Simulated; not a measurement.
# HfN (F-43m): scan of the energy under strain in Python

What does a strain cost in HfN (F-43m)? Aim: a scan of the energy under strain, for HfN (F-43m), run from a script.

Computed with an electronic-structure code, driven from Python. Level of theory: DFT PBEsol, plane waves, PAW.

## (1) Starting point

Symmetry: F-43m, No. 216, cubic system. Conventional cell: a = 4.910 Å, b = 4.910 Å, c = 4.910 Å, α = 90.00°, β = 90.00°, γ = 90.00°. Hf (site symmetry -43m) is surrounded by 4 N at 2.13 Å. Around N (site symmetry -43m) lie 4 Hf at 2.13 Å.

No structure file is read: the coordinates are typed or built in the script.

## (2) The code

The input, strain_hfn.py:

```python
# -*- coding: utf-8 -*-
"""Energy of HfN under shear strain, ions carried with the cell."""

import argparse
import warnings

import dft
import numpy as np

parser = argparse.ArgumentParser(description="Energy of HfN under shear strain, ions carried with the cell.")
parser.add_argument("--smearing-width", type=float, required=True, help="smearing width (eV)")
parser.add_argument("--cutoff-ev", type=float, default=520.0, help="plane-wave cutoff (eV)")
parser.add_argument("--kgrid", type=int, nargs=3, default=[12, 12, 12], help="k-point sampling")
args = parser.parse_args()

vectors0 = np.array([
    [0.0, 2.454822, 2.454822],
    [2.454822, 0.0, 2.454822],
    [2.454822, 2.454822, 0.0],
])
sites = [
    ("Hf", [0.0, 0.0, 0.0]),
    ("N", [0.75, 0.75, 0.75]),
]


def crystal_on(cell):
    crystal = dft.Crystal(lattice=dft.Lattice.of(cell))
    for symbol, position in sites:
        crystal = crystal.atom(symbol, position)
    return crystal

warnings.simplefilter("ignore", dft.DeckWarning)

# clamped ions: the fractional positions stay as typed
values = np.linspace(-0.05, 0.05, 7)
energies = []
for d in values:
    strain = np.array([[0, d / 2, 0], [d / 2, 0, 0], [0, 0, 0]])
    cell = vectors0 @ (np.eye(3) + strain)
    job = (
        crystal_on(cell).calculation()
        .occupations(dft.OccupationsMethod.COLD, width=args.smearing_width)
        .functional(dft.Functional.PBESOL)
        .pseudopotentials("paw")
        .basis(args.cutoff_ev)
        .kpoints(*args.kgrid)
    )
    r = job.run(threads=1).report
    energies.append(r["free_energy_ev"] / len(sites))
    print(f"d = {d:+.4f}  F = {energies[-1]:.5f} eV/atom")
energies = np.array(energies)

for value, e in zip(values, energies):
    print(f"strain {value:7.3f}   E - Emin = {1000 * (e - energies.min()):9.3f} meV/atom")
np.savetxt("strain.csv", np.column_stack([values, energies]), fmt="%.6f", delimiter=",", header="strain,energy_eV_per_atom")
curvature = 2 * np.polyfit(values, energies, 3)[1]
volume = abs(np.linalg.det(vectors0)) / len(sites)
print(f"d2E/dd2 over the volume: {curvature / volume * 160.21766:.1f} GPa")
```

## (3) The input behind the calls

The package turns the script's settings into the engine's input (first run):

```yaml
crystal:
  lattice:
    - [-0.06137055, 2.454822, 2.454822]
    - [2.454822, -0.06137055, 2.454822]
    - [2.39345145, 2.39345145, 0.0]
  atoms:
    - { symbol: Hf, position: [0.0, 0.0, 0.0] }
    - { symbol: "N", position: [0.75, 0.75, 0.75] }
basis:
  ecutwfc: 520.0
kpoints:
  mp_grid:
    grid: [12, 12, 12]
hamiltonian:
  xc: pbesol
  pseudopotentials:
    kind: paw
scf:
  occupations:
    method: cold
    width: 0.1
```

## (4) The run

Launch:

```
$ python strain_hfn.py --smearing-width 0.1
```

The program printed:

```text
d = -0.0500  F = -7989.76441 eV/atom
d = -0.0333  F = -7989.77299 eV/atom
d = -0.0167  F = -7989.77812 eV/atom
d = +0.0000  F = -7989.77983 eV/atom
d = +0.0167  F = -7989.77812 eV/atom
d = +0.0333  F = -7989.77299 eV/atom
d = +0.0500  F = -7989.76441 eV/atom
strain  -0.050   E - Emin =    15.414 meV/atom
strain  -0.033   E - Emin =     6.838 meV/atom
strain  -0.017   E - Emin =     1.707 meV/atom
strain   0.000   E - Emin =     0.000 meV/atom
strain   0.017   E - Emin =     1.707 meV/atom
strain   0.033   E - Emin =     6.838 meV/atom
strain   0.050   E - Emin =    15.414 meV/atom
d2E/dd2 over the volume: 133.6 GPa
```

Wall time 1.8 min (1 thread of Arm Neoverse V2, shared host); peak memory 0.56 GiB.

File strain.csv afterwards:

```csv
# strain,energy_eV_per_atom
-0.050000,-7989.764413
-0.033333,-7989.772989
-0.016667,-7989.778119
0.000000,-7989.779826
0.016667,-7989.778119
0.033333,-7989.772989
0.050000,-7989.764413
```

## (5) Inputs of later runs

The engine's inputs for some of the other runs:

Run 2, against run 1:

```diff
@@ -3,3 +3,3 @@
-    - [-0.06137055, 2.454822, 2.454822]
-    - [2.454822, -0.06137055, 2.454822]
-    - [2.39345145, 2.39345145, 0.0]
+    - [-0.04091370000000001, 2.454822, 2.454822]
+    - [2.454822, -0.04091370000000001, 2.454822]
+    - [2.4139083, 2.4139083, 0.0]
```

Run 5, against run 1:

```diff
@@ -3,3 +3,3 @@
-    - [-0.06137055, 2.454822, 2.454822]
-    - [2.454822, -0.06137055, 2.454822]
-    - [2.39345145, 2.39345145, 0.0]
+    - [0.020456849999999995, 2.454822, 2.454822]
+    - [2.454822, 0.020456849999999995, 2.454822]
+    - [2.47527885, 2.47527885, 0.0]
```

Run 7, against run 1:

```diff
@@ -3,3 +3,3 @@
-    - [-0.06137055, 2.454822, 2.454822]
-    - [2.454822, -0.06137055, 2.454822]
-    - [2.39345145, 2.39345145, 0.0]
+    - [0.06137055, 2.454822, 2.454822]
+    - [2.454822, 0.06137055, 2.454822]
+    - [2.51619255, 2.51619255, 0.0]
```

## (6) The runs side by side

One row for each of the 7 runs:

```tsv
run	strain	energy from run 4 (meV/atom)	SCF cycles	CPU time (s)
1	-0.050	15.41	8	17
2	-0.033	6.84	8	17
3	-0.017	1.71	8	17
4	0.000	0.00	8	4.4
5	0.017	1.71	8	17
6	0.033	6.84	8	17
7	0.050	15.41	8	17
```

Energies are free energies F = E - TS of the smeared occupations. 

## (7) Summary of results

| quantity | value |
| --- | --- |
| curvature under the strain | 133.6 GPa |
| runs compared | 7 |
| range of energy | 15.41 meV/atom |
| lowest point, strain | 0.000 |

In words: Against the unstrained cell the energy per atom changes by +15.41 meV at one end of the scan and +15.41 meV at the other, and its second derivative over the volume is 133.6 GPa. Notes:
- Spin is left out of this run.
- The curvature belongs to this strain pattern and to the cell's stress; it equals a single elastic constant only for simple patterns.
- In a metal a curvature from energy changes of a few meV or less hangs on mesh and smearing, in size and even in sign.
- Spin-orbit coupling, which matters for elements this heavy, is left out.
- The structure comes from a database of computed cells and needn't be a stable or known phase.
- The ions keep their fractional positions (clamped ions).
